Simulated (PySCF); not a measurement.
**2-formyl-1-fluorobenzene: NMR shifts**

Wanted: the NMR shifts of 2-formyl-1-fluorobenzene (`O=Cc1ccccc1F`), by calculation.

Programs: PySCF 2.14.0, with density-fitted response routines of our own. Each step states its level of theory. These are calculated values for one molecule in the gas phase, unless marked as measured. Atoms count from 0, in the outputs and in this text.

## Step 1: The molecule as given

14 atoms, charge 0, multiplicity 1; geometry from: GFN2-xTB.

Bonds of the start (Å): O0–C1 1.20, C1–C2 1.47, C2–C3 1.40, C3–C4 1.38, C4–C5 1.39, C5–C6 1.39, C6–C7 1.38, C7–F8 1.35, C7–C2 1.40, C1–H9 1.10, C3–H10 1.08, C4–H11 1.08, C5–H12 1.08, C6–H13 1.08.

## Step 2: NMR shieldings: PBE0/pcSseg-1

Job settings and geometry (Å):

```
{"job": {"kind": "nmr", "xc": "PBE0", "basis": "pcSseg-1"}, "charge": 0, "multiplicity": 1}
O      2.862040    -1.330501     0.448385
C      2.321481    -0.308543     0.112797
C      0.863941    -0.121510     0.042330
C      0.001652    -1.166657     0.379891
C     -1.367068    -1.000737     0.318434
C     -1.901521     0.215546    -0.082737
C     -1.069811     1.269391    -0.423268
C      0.298809     1.089967    -0.356977
F      1.101323     2.117772    -0.689694
H      2.905429     0.584664    -0.173439
H      0.443087    -2.102505     0.688354
H     -2.022670    -1.816066     0.582246
H     -2.971796     0.346224    -0.131560
H     -1.465575     2.222482    -0.736929
```

With the program's defaults for keys left out, this is: GIAO PBE0/pcSseg-1 NMR shielding, non-relativistic, gas phase.

What will the session give for the following? 13C shifts against TMS (PBE0/pcSseg-1); 1H shifts against TMS (PBE0/pcSseg-1); 17O shifts against H2O (PBE0/pcSseg-1); 19F shifts against CFCl3 (PBE0/pcSseg-1). Wanted: 13C shifts against TMS; 1H shifts against TMS; 17O shifts against H2O; 19F shifts against CFCl3.

**Answer**, as computed:

| quantity | value |
| --- | --- |
| 13C shifts against TMS (PBE0/pcSseg-1) | 190.4, 176.0, 142.2, 135.5, 129.7, 128.7, 122.1 ppm |
| 1H shifts against TMS (PBE0/pcSseg-1) | 10.68, 8.46, 7.88, 7.58, 7.48 ppm |
| 17O shifts against H2O (PBE0/pcSseg-1) | 666.7 ppm |
| 19F shifts against CFCl3 (PBE0/pcSseg-1) | -130.9 ppm |
| measured, and computed on the same scale | F8 δ -122.4, -130.9 ppm |

What this shows: C1 (aldehyde carbonyl carbon) lies farthest downfield among carbon, at 190.4 ppm; low-lying n→π* states of the double bond to the heteroatom give a large paramagnetic term (-244 ppm). H9 (hydrogen on an aldehyde carbonyl carbon) lies farthest downfield among hydrogen, at 10.68 ppm; deshielded by the polar, anisotropic C=O bond. At PBE0/pcSseg-1: Shielding is most anisotropic at O0 (span 1406 ppm, paramagnetic term -729 ppm). The one measured 19F shift is missed by -8.5 ppm (computed less measured, unscaled). Vibration, temperature and solvent are missing from the calculation, and it holds one conformer, so part of the miss against the measured shifts is not the functional's. NICS(1)zz of -26 ppm above the planar ring from C2 marks a diatropic (aromatic) ring current.

**Sources of the measured values.**

From G. Saielli, R. Bini, A. Bagno, Computational 19F NMR. 2. Organic compounds, RSC Adv. 2014, ESI (exp. from Berger-Braun-Kalinowski 1994 and Everett 1995): 19F shift of F8 against CFCl3 (phase not stated) -122.4 ppm.

Cost: the PBE0/pcSseg-1 NMR shielding run behind this (14 atoms in its input) took 26 s of wall time on one thread (processor not recorded).
